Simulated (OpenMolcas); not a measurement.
# Gd⁴⁺: CASSCF and CASPT2 terms and fine-structure levels

Wanted: the level scheme of Gd⁴⁺ from active-space wave functions, then second-order correlation under several settings.

The numbers are computed with OpenMolcas 26.06 (state-averaged CASSCF and CASPT2, spin-orbit coupling by RASSI with atomic mean-field integrals), except any that are marked as measured or tabulated.

3 further runs of the same task are left out: 3 set aside as unsound or not needed.

## Step 1: What is computed

| Quantity | Value |
| --- | --- |
| Species | Gd⁴⁺ (gadolinium, Z = 64, 60 electrons) |
| Basis | ANO-R1 [7s5p4d2f], 56 functions |
| Scalar Hamiltonian | X2C, finite nucleus |
| Inactive shells | 1s 2s 2p 3s 3p 3d 4s 4p 4d 5s 5p |
| Active space | 6 electrons in 7 orbitals (4f) |
| Some configurations of this space | 4f6 |
| Orbitals | optimised for each spin and parity, averaged over all roots |

Outer shells as boxes (Hund's rule):

4f6
```
4f [↑ ][↑ ][↑ ][↑ ][↑ ][↑ ][  ]
```

Each step is its own input file, run in one work folder so that later steps find the files of earlier ones. Labels, J, g values, rates, χT and fits are worked out afterwards by a script from the matrices that RASSI stores.

## Step 2: One- and two-electron integrals

The input, a.inp:

```
&GATEWAY
Coord
1

Gd 0.0 0.0 0.0
Basis=ANO-R1
Group=XYZ
NoMove
AngMom=0.0 0.0 0.0
AMFI
&SEWARD
```

Launch:

```
$ OMP_NUM_THREADS=1 MOLCAS_MEM=2252 MOLCAS_PROJECT=a pymolcas a.inp > a.log
```

The program printed:

```text
Basis set label: GD.ANO-R...7S5P4D2F.

      Electronic valence basis set:
      ------------------
      Associated Effective Charge  64.000000 au
      Associated Actual Charge     64.000000 au
      Nuclear Model: Finite nucleus - Gaussian distribution
        Gaussian exponent, Xi/bohr**(-2):  1.62159E+08

      Shell  nPrim  nBasis  Cartesian Spherical Contaminant
         s      25       7        X
         p      19       5        X
         d      14       4                 X
         f      10       2                 X
                  Relativistic X2C integrals
                  Atomic mean-field integrals
```

## Step 3: CASSCF: septets of even parity, 7 roots

The input, a.inp:

```
&RASSCF
FileOrb=start.orb
Symmetry=1
Spin=7
nActEl=6 0 0
Inactive=15 12
Ras2=0 7
CIRoot=7 7 1
SDav=7
CIMx=300
Iter=120 100
PrWF=0.3
OrbListing=Nothing
MaxOrb=0
Atom
>>> COPY $Project.JobIph JOB001
```

start.orb holds the contracted functions of the basis, ordered by shell, or the orbitals of the step before.

The program printed (excerpt; [...] marks lines left out):

```text
[...]
      Number of active orbitals                  7
[...]
      Spin quantum number                      3.0
[...]
      Active orbitals                            0   7
[...]
      Number of CSFs                             7
      Number of root(s) required                 7
[...]
      Convergence after  8 iterations
[...]
      Natural orbitals and occupation numbers for root  1
      sym 2:   1.000000   1.000000   0.000000   1.000000   1.000000   1.000000   1.000000
      Natural orbitals and occupation numbers for root  2
      sym 2:   1.000000   1.000000   1.000000   0.000000   1.000000   1.000000   1.000000
      Natural orbitals and occupation numbers for root  3
      sym 2:   1.000000   1.000000   1.000000   1.000000   0.000000   1.000000   1.000000
::    RASSCF root number  1 Total energy: -11263.94123165
::    RASSCF root number  2 Total energy: -11263.94123165
::    RASSCF root number  3 Total energy: -11263.94123165
::    RASSCF root number  4 Total energy: -11263.94123165
::    RASSCF root number  5 Total energy: -11263.94123165
::    RASSCF root number  6 Total energy: -11263.94123165
::    RASSCF root number  7 Total energy: -11263.94123165
```

## Step 4: Reference wave functions, quintets of even parity, 140 roots

The input, a.inp:

```
&RASSCF
FileOrb=start.orb
Symmetry=1
Spin=5
nActEl=6 0 0
Inactive=15 12
Ras2=0 7
CIRoot=140 140 1
SDav=140
CIMx=300
Iter=120 100
PrWF=0.3
OrbListing=Nothing
MaxOrb=0
Atom
>>> COPY $Project.JobIph JOB002
```

Launch:

```
$ OMP_NUM_THREADS=1 MOLCAS_MEM=2252 MOLCAS_PROJECT=a pymolcas a.inp > a.log
```

The program printed (excerpt; [...] marks lines left out):

```text
[...]
      Number of active orbitals                  7
[...]
      Spin quantum number                      2.0
[...]
      Active orbitals                            0   7
[...]
      Number of CSFs                           140
      Number of root(s) required               140
[...]
      Convergence after  7 iterations
[...]
      Natural orbitals and occupation numbers for root  1
      sym 2:   0.948821   0.806697   0.801235   0.842210   0.832841   0.819308   0.948886
      Natural orbitals and occupation numbers for root  2
      sym 2:   0.782388   0.885753   0.871258   0.928917   0.932169   0.819308   0.780206
      Natural orbitals and occupation numbers for root  3
      sym 2:   0.945218   0.793365   0.844167   0.798027   0.945518   0.854397   0.819308
::    RASSCF root number  1 Total energy: -11263.81859258
::    RASSCF root number  2 Total energy: -11263.81859258
::    RASSCF root number  3 Total energy: -11263.81859258
[...]
::    RASSCF root number 27 Total energy: -11263.79492676
::    RASSCF root number 28 Total energy: -11263.79492676
::    RASSCF root number 29 Total energy: -11263.79492676
::    RASSCF root number 30 Total energy: -11263.79492676
```

## Step 5: RASSI: spin-orbit coupling between the states

The input, a.inp:

```
&RASSI
NrOfJobIphs=2 7 31
1 2 3 4 5 6 7
1 2 3 4 5 6 7 8 9 10 11 12 13 14 15 16 17 18 19 20 21 22 23 24 25 26 27
28 29 30 31
IphNames
JOB001
JOB002
EJob
SpinOrbit
DIPRint=1.0
SOCoupling=1000.0
Subsets=2
MEES
Property=10
'ANGMOM' 1 'ANGMOM' 2 'ANGMOM' 3 'MLTPL  1' 1 'MLTPL  1' 2 'MLTPL  1' 3
'AMFI' 1 'AMFI' 2 'AMFI' 3 'MLTPL  2' 6
SOProperty=3
'ANGMOM' 1 'ANGMOM' 2 'ANGMOM' 3
```

Launch:

```
$ OMP_NUM_THREADS=1 MOLCAS_MEM=2252 MOLCAS_PROJECT=a pymolcas a.inp > a.log
```

The program printed:

```text
SPIN-FREE ENERGIES:
  (Shifted by EMIN (a.u.) =     -11263.9412316535)

 SF State       Relative EMIN(au)   Rel lowest level(eV)    D:o, cm**(-1)      L_eff

     1             0.0000000000        0.0000000000              0.0000         3.0
     2             0.0000000000        0.0000000000              0.0000         3.0
     3             0.0000000000        0.0000000000              0.0000         3.0
     4             0.0000000000        0.0000000000              0.0000         3.0
     5             0.0000000000        0.0000000000              0.0000         3.0
     6             0.0000000000        0.0000000000              0.0000         3.0
     7             0.0000000000        0.0000000000              0.0000         3.0
     8             0.1226390710        3.3371791288          26916.1649         2.0
     9             0.1226390710        3.3371791288          26916.1649         2.0
    10             0.1226390710        3.3371791288          26916.1649         2.0
    11             0.1226390710        3.3371791288          26916.1649         2.0
    12             0.1226390710        3.3371791288          26916.1649         2.0
    13             0.1398612118        3.8058174538          30695.9879         8.0
    14             0.1398612118        3.8058174538          30695.9879         8.0
    15             0.1398612118        3.8058174538          30695.9879         8.0
    16             0.1398612118        3.8058174538          30695.9879         8.0
    17             0.1398612118        3.8058174538          30695.9879         8.0
    18             0.1398612118        3.8058174538          30695.9879         8.0
    19             0.1398612118        3.8058174538          30695.9879         8.0
    20             0.1398612118        3.8058174538          30695.9879         8.0
    21             0.1398612118        3.8058174538          30695.9879         8.0
    22             0.1398612118        3.8058174538          30695.9879         8.0
    23             0.1398612118        3.8058174538          30695.9879         8.0
    24             0.1398612118        3.8058174538          30695.9879         8.0
    25             0.1398612118        3.8058174538          30695.9879         8.0
    26             0.1398612118        3.8058174538          30695.9879         8.0
    27             0.1398612118        3.8058174538          30695.9879         8.0
    28             0.1398612118        3.8058174538          30695.9879         8.0
    29             0.1398612118        3.8058174538          30695.9879         8.0
    30             0.1463048899        3.9811588684          32110.2118         4.0
    31             0.1463048899        3.9811588684          32110.2118         4.0
    32             0.1463048899        3.9811588684          32110.2118         4.0
    33             0.1463048899        3.9811588684          32110.2118         4.0
    34             0.1463048899        3.9811588684          32110.2118         4.0
    35             0.1463048899        3.9811588684          32110.2118         4.0
    36             0.1463048899        3.9811588684          32110.2118         4.0
    37             0.1463048899        3.9811588684          32110.2118         4.0
    38             0.1463048899        3.9811588684          32110.2118         4.0
     Dipole printing threshold changed to   1.00000000E+00
Eigenvalues of complex Hamiltonian:
   -----------------------------------
  (Shifted by EMIN (a.u.) =     -11263.9412316535)

 SO State       Relative EMIN(au)   Rel lowest level(eV)    D:o, cm**(-1)     J-value

     1            -0.0221298193        0.0000000000              0.0000        -0.0
     2            -0.0199371193        0.0596664048            481.2420         0.9
     3            -0.0199371193        0.0596664048            481.2420         0.6
     4            -0.0199371193        0.0596664048            481.2420         0.7
     5            -0.0158638782        0.1705049429           1375.2151         1.5
     6            -0.0158638782        0.1705049429           1375.2151         1.4
     7            -0.0158638782        0.1705049429           1375.2151         1.8
     8            -0.0158638782        0.1705049429           1375.2151         1.5
     9            -0.0158638782        0.1705049429           1375.2151         1.6
    10            -0.0104595283        0.3175647951           2561.3328         2.7
    11            -0.0104595283        0.3175647951           2561.3328         2.4
    12            -0.0104595283        0.3175647951           2561.3328         2.4
    13            -0.0104595283        0.3175647951           2561.3328         2.2
    14            -0.0104595283        0.3175647951           2561.3328         1.8
    15            -0.0104595283        0.3175647951           2561.3328         2.3
    16            -0.0104595283        0.3175647951           2561.3328         2.7
    17            -0.0043820423        0.4829416157           3895.1868         3.5
    18            -0.0043820423        0.4829416157           3895.1868         2.6
    19            -0.0043820423        0.4829416157           3895.1868         3.1
    20            -0.0043820423        0.4829416157           3895.1868         3.4
    21            -0.0043820423        0.4829416157           3895.1868         3.3
    22            -0.0043820423        0.4829416156           3895.1868         3.2
    23            -0.0043820423        0.4829416156           3895.1868         2.6
    24            -0.0043820423        0.4829416157           3895.1868         3.3
    25            -0.0043820423        0.4829416157           3895.1868         3.6
    26             0.0017304143        0.6492700326           5236.7160         2.5
    27             0.0017304143        0.6492700326           5236.7160         3.9
    28             0.0017304143        0.6492700326           5236.7160         4.6
    29             0.0017304143        0.6492700326           5236.7160         4.6
    30             0.0017304143        0.6492700326           5236.7160         4.0
    31             0.0017304143        0.6492700326           5236.7160         4.0
    32             0.0017304143        0.6492700326           5236.7160         4.1
    33             0.0017304143        0.6492700326           5236.7160         3.8
    34             0.0017304143        0.6492700326           5236.7160         3.0
    35             0.0017304143        0.6492700326           5236.7160         4.4
    36             0.0017304143        0.6492700326           5236.7160         4.6
    37             0.0073320118        0.8016972637           6466.1245         3.6
    38             0.0073320118        0.8016972637           6466.1245         4.5
    39             0.0073320118        0.8016972637           6466.1245         5.2
    40             0.0073320118        0.8016972637           6466.1245         5.7
    41             0.0073320118        0.8016972637           6466.1245         4.8
Weights of the five most important spin-orbit-free states for each spin-orbit state.

 SO State  Total energy (au)           Spin-free states, spin, and weights
 -------------------------------------------------------------------------------------------------------
    1        -0.022130       6 3.0  0.1352    7 3.0  0.1352    4 3.0  0.1352    3 3.0  0.1352    1 3.0  0.1352
    2        -0.019937       4 3.0  0.2178    6 3.0  0.1928    3 3.0  0.1408    5 3.0  0.1318    1 3.0  0.1145
    3        -0.019937       7 3.0  0.2657    5 3.0  0.1800    1 3.0  0.1477    4 3.0  0.1255    3 3.0  0.0917
    4        -0.019937       2 3.0  0.2366    3 3.0  0.1768    1 3.0  0.1471    6 3.0  0.1463    5 3.0  0.0975
    5        -0.015864       6 3.0  0.1928    4 3.0  0.1875    7 3.0  0.1423    5 3.0  0.1342    1 3.0  0.1091
    6        -0.015864       7 3.0  0.2613    3 3.0  0.2086    1 3.0  0.1979    2 3.0  0.1276    6 3.0  0.0813
    7        -0.015864       4 3.0  0.1837    6 3.0  0.1545    3 3.0  0.1338    1 3.0  0.1319    5 3.0  0.1295
    8        -0.015864       5 3.0  0.2121    1 3.0  0.1717    4 3.0  0.1613    2 3.0  0.1228    7 3.0  0.1165
    9        -0.015864       2 3.0  0.2188    5 3.0  0.1820    3 3.0  0.1652    6 3.0  0.1584    4 3.0  0.1016
   10        -0.010460       6 3.0  0.1609    5 3.0  0.1608    4 3.0  0.1591    7 3.0  0.1557    2 3.0  0.1506
   11        -0.010460       4 3.0  0.1566    7 3.0  0.1542    6 3.0  0.1511    2 3.0  0.1477    5 3.0  0.1444
   12        -0.010460       6 3.0  0.1627    1 3.0  0.1609    4 3.0  0.1608    7 3.0  0.1550    2 3.0  0.1372
```

These steps took 43 s in all on 1 thread, shared host.

The roots that group into whole terms:

```csv
configuration,term,E (eV)
4f6,7F,0.0000
4f6,5D,3.3372
```

Fine-structure levels, from the RASSI matrices grouped by J:

```tsv
Configuration	Term	J	E (eV)	g	Leading %
4f6	7F	0	0.0000		95
4f6	7F	1	0.0597	1.501	95
4f6	7F	2	0.1705	1.501	97
4f6	7F	3	0.3176	1.500	98
4f6	7F	4	0.4829	1.499	99
4f6	7F	5	0.6493	1.498	98
4f6	7F	6	0.8017	1.496	97
4f6	5D	0	3.1618		95
4f6	5D	1	3.2960	1.501	95
4f6	5D	2	3.5712	1.501	97
```

The table of levels holds 10 of 22 computed; the rest, higher up, is left out.

Orbitals of the lowest block:

```csv
shell,space,energy (hartree),mean occupation,⟨r²⟩ (bohr²)
1s,inactive,-1857.3720,2.000,0.000641
2s,inactive,-312.6169,2.000,0.0102
2p,inactive,-278.6099,6.000,0.00823
3s,inactive,-72.6022,2.000,0.0677
3p,inactive,-61.8051,6.000,0.0679
3d,inactive,-47.3054,10.000,0.0573
4s,inactive,-16.8973,2.000,0.344
4p,inactive,-13.2186,6.000,0.387
4d,inactive,-7.9514,10.000,0.467
4f,RAS2,,6.000,0.737
5s,inactive,-3.7825,2.000,1.97
5p,inactive,-2.7249,6.000,2.52
```

## Step 6: CASPT2: IPEA 0.6 (closed shells correlated: none)

The input, a.inp:

```
>>> COPY JOB001 $Project.JobIph
&CASPT2
Multistate=7 1 2 3 4 5 6 7
NoMult
Frozen=15 12
IPEA=0.6
MaxIter=60
WThr=0.0 0.3 0.05
PrWF=0.5
NoMix
>>> COPY JOB002 $Project.JobIph
&CASPT2
Multistate=31 1 2 3 4 5 6 7 8 9 10 11 12 13 14 15 16 17 18 19 20 21 22
23 24 25 26 27 28 29 30 31
NoMult
Frozen=15 12
IPEA=0.6
MaxIter=60
WThr=0.0 0.3 0.05
PrWF=0.5
NoMix
```

The program printed:

```text
Orbital specifications:
      -----------------------

      Symmetry species                           1   2
                                                ag  au
      Frozen orbitals                           15  12
      Inactive orbitals                          0   0
      Active orbitals                            0   7
      Secondary orbitals                        12  10
      Deleted orbitals                           0   0
      Number of basis functions                 27  29
Type of calculation                        SS-CASPT2
      Fock operator                              state-specific
      IPEA shift                                 0.60
      Real shift                                 0.00
      Imaginary shift                            0.00
      The input orbitals will be transformed to quasi-canonical
Reference energy:      -11263.9412316535
      E2 (Non-variational):      -0.0282549915
      E2 (Variational):          -0.0282549914
      Total energy:          -11263.9694866448
      Residual norm:              0.0000001081
      Reference weight:           0.99353
      Contributions to the CASPT2 correlation energy
      Active & Virtual Only:         -0.0282549915
      One Inactive Excited:           0.0000000000
      Two Inactive Excited:           0.0000000000
Reference energy:      -11263.9412316535
      E2 (Non-variational):      -0.0283142251
      E2 (Variational):          -0.0283142247
      Total energy:          -11263.9695458781
      Residual norm:              0.0000001543
      Reference weight:           0.99349
      Contributions to the CASPT2 correlation energy
      Active & Virtual Only:         -0.0283142251
      One Inactive Excited:           0.0000000000
      Two Inactive Excited:           0.0000000000
::    CASPT2 Root  1     Total energy: -11263.96948664
::    CASPT2 Root  2     Total energy: -11263.96954588
::    CASPT2 Root  3     Total energy: -11263.96948920
::    CASPT2 Root  4     Total energy: -11263.96951632
::    CASPT2 Root  5     Total energy: -11263.96950244
::    CASPT2 Root  6     Total energy: -11263.96953061
::    CASPT2 Root  7     Total energy: -11263.96955353
Orbital specifications:
      -----------------------

      Symmetry species                           1   2
                                                ag  au
      Frozen orbitals                           15  12
      Inactive orbitals                          0   0
      Active orbitals                            0   7
      Secondary orbitals                        12  10
      Deleted orbitals                           0   0
      Number of basis functions                 27  29
Type of calculation                        SS-CASPT2
      Fock operator                              state-specific
      IPEA shift                                 0.60
      Real shift                                 0.00
      Imaginary shift                            0.00
      The input orbitals will be transformed to quasi-canonical
Reference energy:      -11263.8185925825
      E2 (Non-variational):      -0.0336683892
      E2 (Variational):          -0.0336683890
      Total energy:          -11263.8522609715
      Residual norm:              0.0000001068
      Reference weight:           0.99169
      Contributions to the CASPT2 correlation energy
      Active & Virtual Only:         -0.0336683892
      One Inactive Excited:           0.0000000000
      Two Inactive Excited:           0.0000000000
Reference energy:      -11263.8185925825
      E2 (Non-variational):      -0.0336707500
      E2 (Variational):          -0.0336707497
      Total energy:          -11263.8522633322
      Residual norm:              0.0000001112
      Reference weight:           0.99169
      Contributions to the CASPT2 correlation energy
      Active & Virtual Only:         -0.0336707500
      One Inactive Excited:           0.0000000000
      Two Inactive Excited:           0.0000000000
::    CASPT2 Root  1     Total energy: -11263.85226097
::    CASPT2 Root  2     Total energy: -11263.85226333
::    CASPT2 Root  3     Total energy: -11263.85226504
::    CASPT2 Root  4     Total energy: -11263.85226366
::    CASPT2 Root  5     Total energy: -11263.85226381
::    CASPT2 Root  6     Total energy: -11263.83324802
::    CASPT2 Root  7     Total energy: -11263.83294665
::    CASPT2 Root  8     Total energy: -11263.83296143
::    CASPT2 Root  9     Total energy: -11263.83301399
::    CASPT2 Root 10     Total energy: -11263.83301205
::    CASPT2 Root 11     Total energy: -11263.83293320
::    CASPT2 Root 12     Total energy: -11263.83304832
::    CASPT2 Root 13     Total energy: -11263.83301288
::    CASPT2 Root 14     Total energy: -11263.83293071
::    CASPT2 Root 15     Total energy: -11263.83295492
::    CASPT2 Root 16     Total energy: -11263.83305352
::    CASPT2 Root 17     Total energy: -11263.83297684
::    CASPT2 Root 18     Total energy: -11263.83317041
::    CASPT2 Root 19     Total energy: -11263.83310497
::    CASPT2 Root 20     Total energy: -11263.83304141
::    CASPT2 Root 21     Total energy: -11263.83322609
::    CASPT2 Root 22     Total energy: -11263.83305484
::    CASPT2 Root 23     Total energy: -11263.82764209
::    CASPT2 Root 24     Total energy: -11263.82784527
::    CASPT2 Root 25     Total energy: -11263.82780906
::    CASPT2 Root 26     Total energy: -11263.82780876
::    CASPT2 Root 27     Total energy: -11263.82780627
::    CASPT2 Root 28     Total energy: -11263.82774961
::    CASPT2 Root 29     Total energy: -11263.82784675
::    CASPT2 Root 30     Total energy: -11263.82771226
```

This run took 4.4 s in all on 1 thread, shared host.

SS-CASPT2: lowest energy less the reference's lowest, -0.0283 hartree; reference weights 0.992 to 0.994.

The roots that group into whole terms:

```csv
configuration,term,E (eV),spread (cm-1)
4f6,7F,0.0000,15
4f6,5D,3.191,1
```

Fine-structure levels, from the RASSI matrix with the averaged CASPT2 term energies on its diagonal:

| Configuration | Term | J | E (eV) | g | Leading % | Second |
| --- | --- | --- | --- | --- | --- | --- |
| 4f6 | 7F | 0 | 0.0000 |  | 94 | 6 5D |
| 4f6 | 7F | 1 | 0.0610 | 1.501 | 95 | 5 5D |
| 4f6 | 7F | 2 | 0.1739 | 1.501 | 97 | 3 5D |
| 4f6 | 7F | 3 | 0.323 | 1.500 | 98 |  |
| 4f6 | 7F | 4 | 0.490 | 1.499 | 99 |  |
| 4f6 | 7F | 5 | 0.656 | 1.497 | 98 |  |
| 4f6 | 7F | 6 | 0.806 | 1.496 | 97 | 3 5G |
| 4f6 | 5D | 0 | 3.032 |  | 94 | 6 7F |
| 4f6 | 5D | 1 | 3.165 | 1.501 | 95 | 5 7F |
| 4f6 | 5D | 2 | 3.438 | 1.501 | 97 | 3 7F |

(Continued in part 2 of 2.)
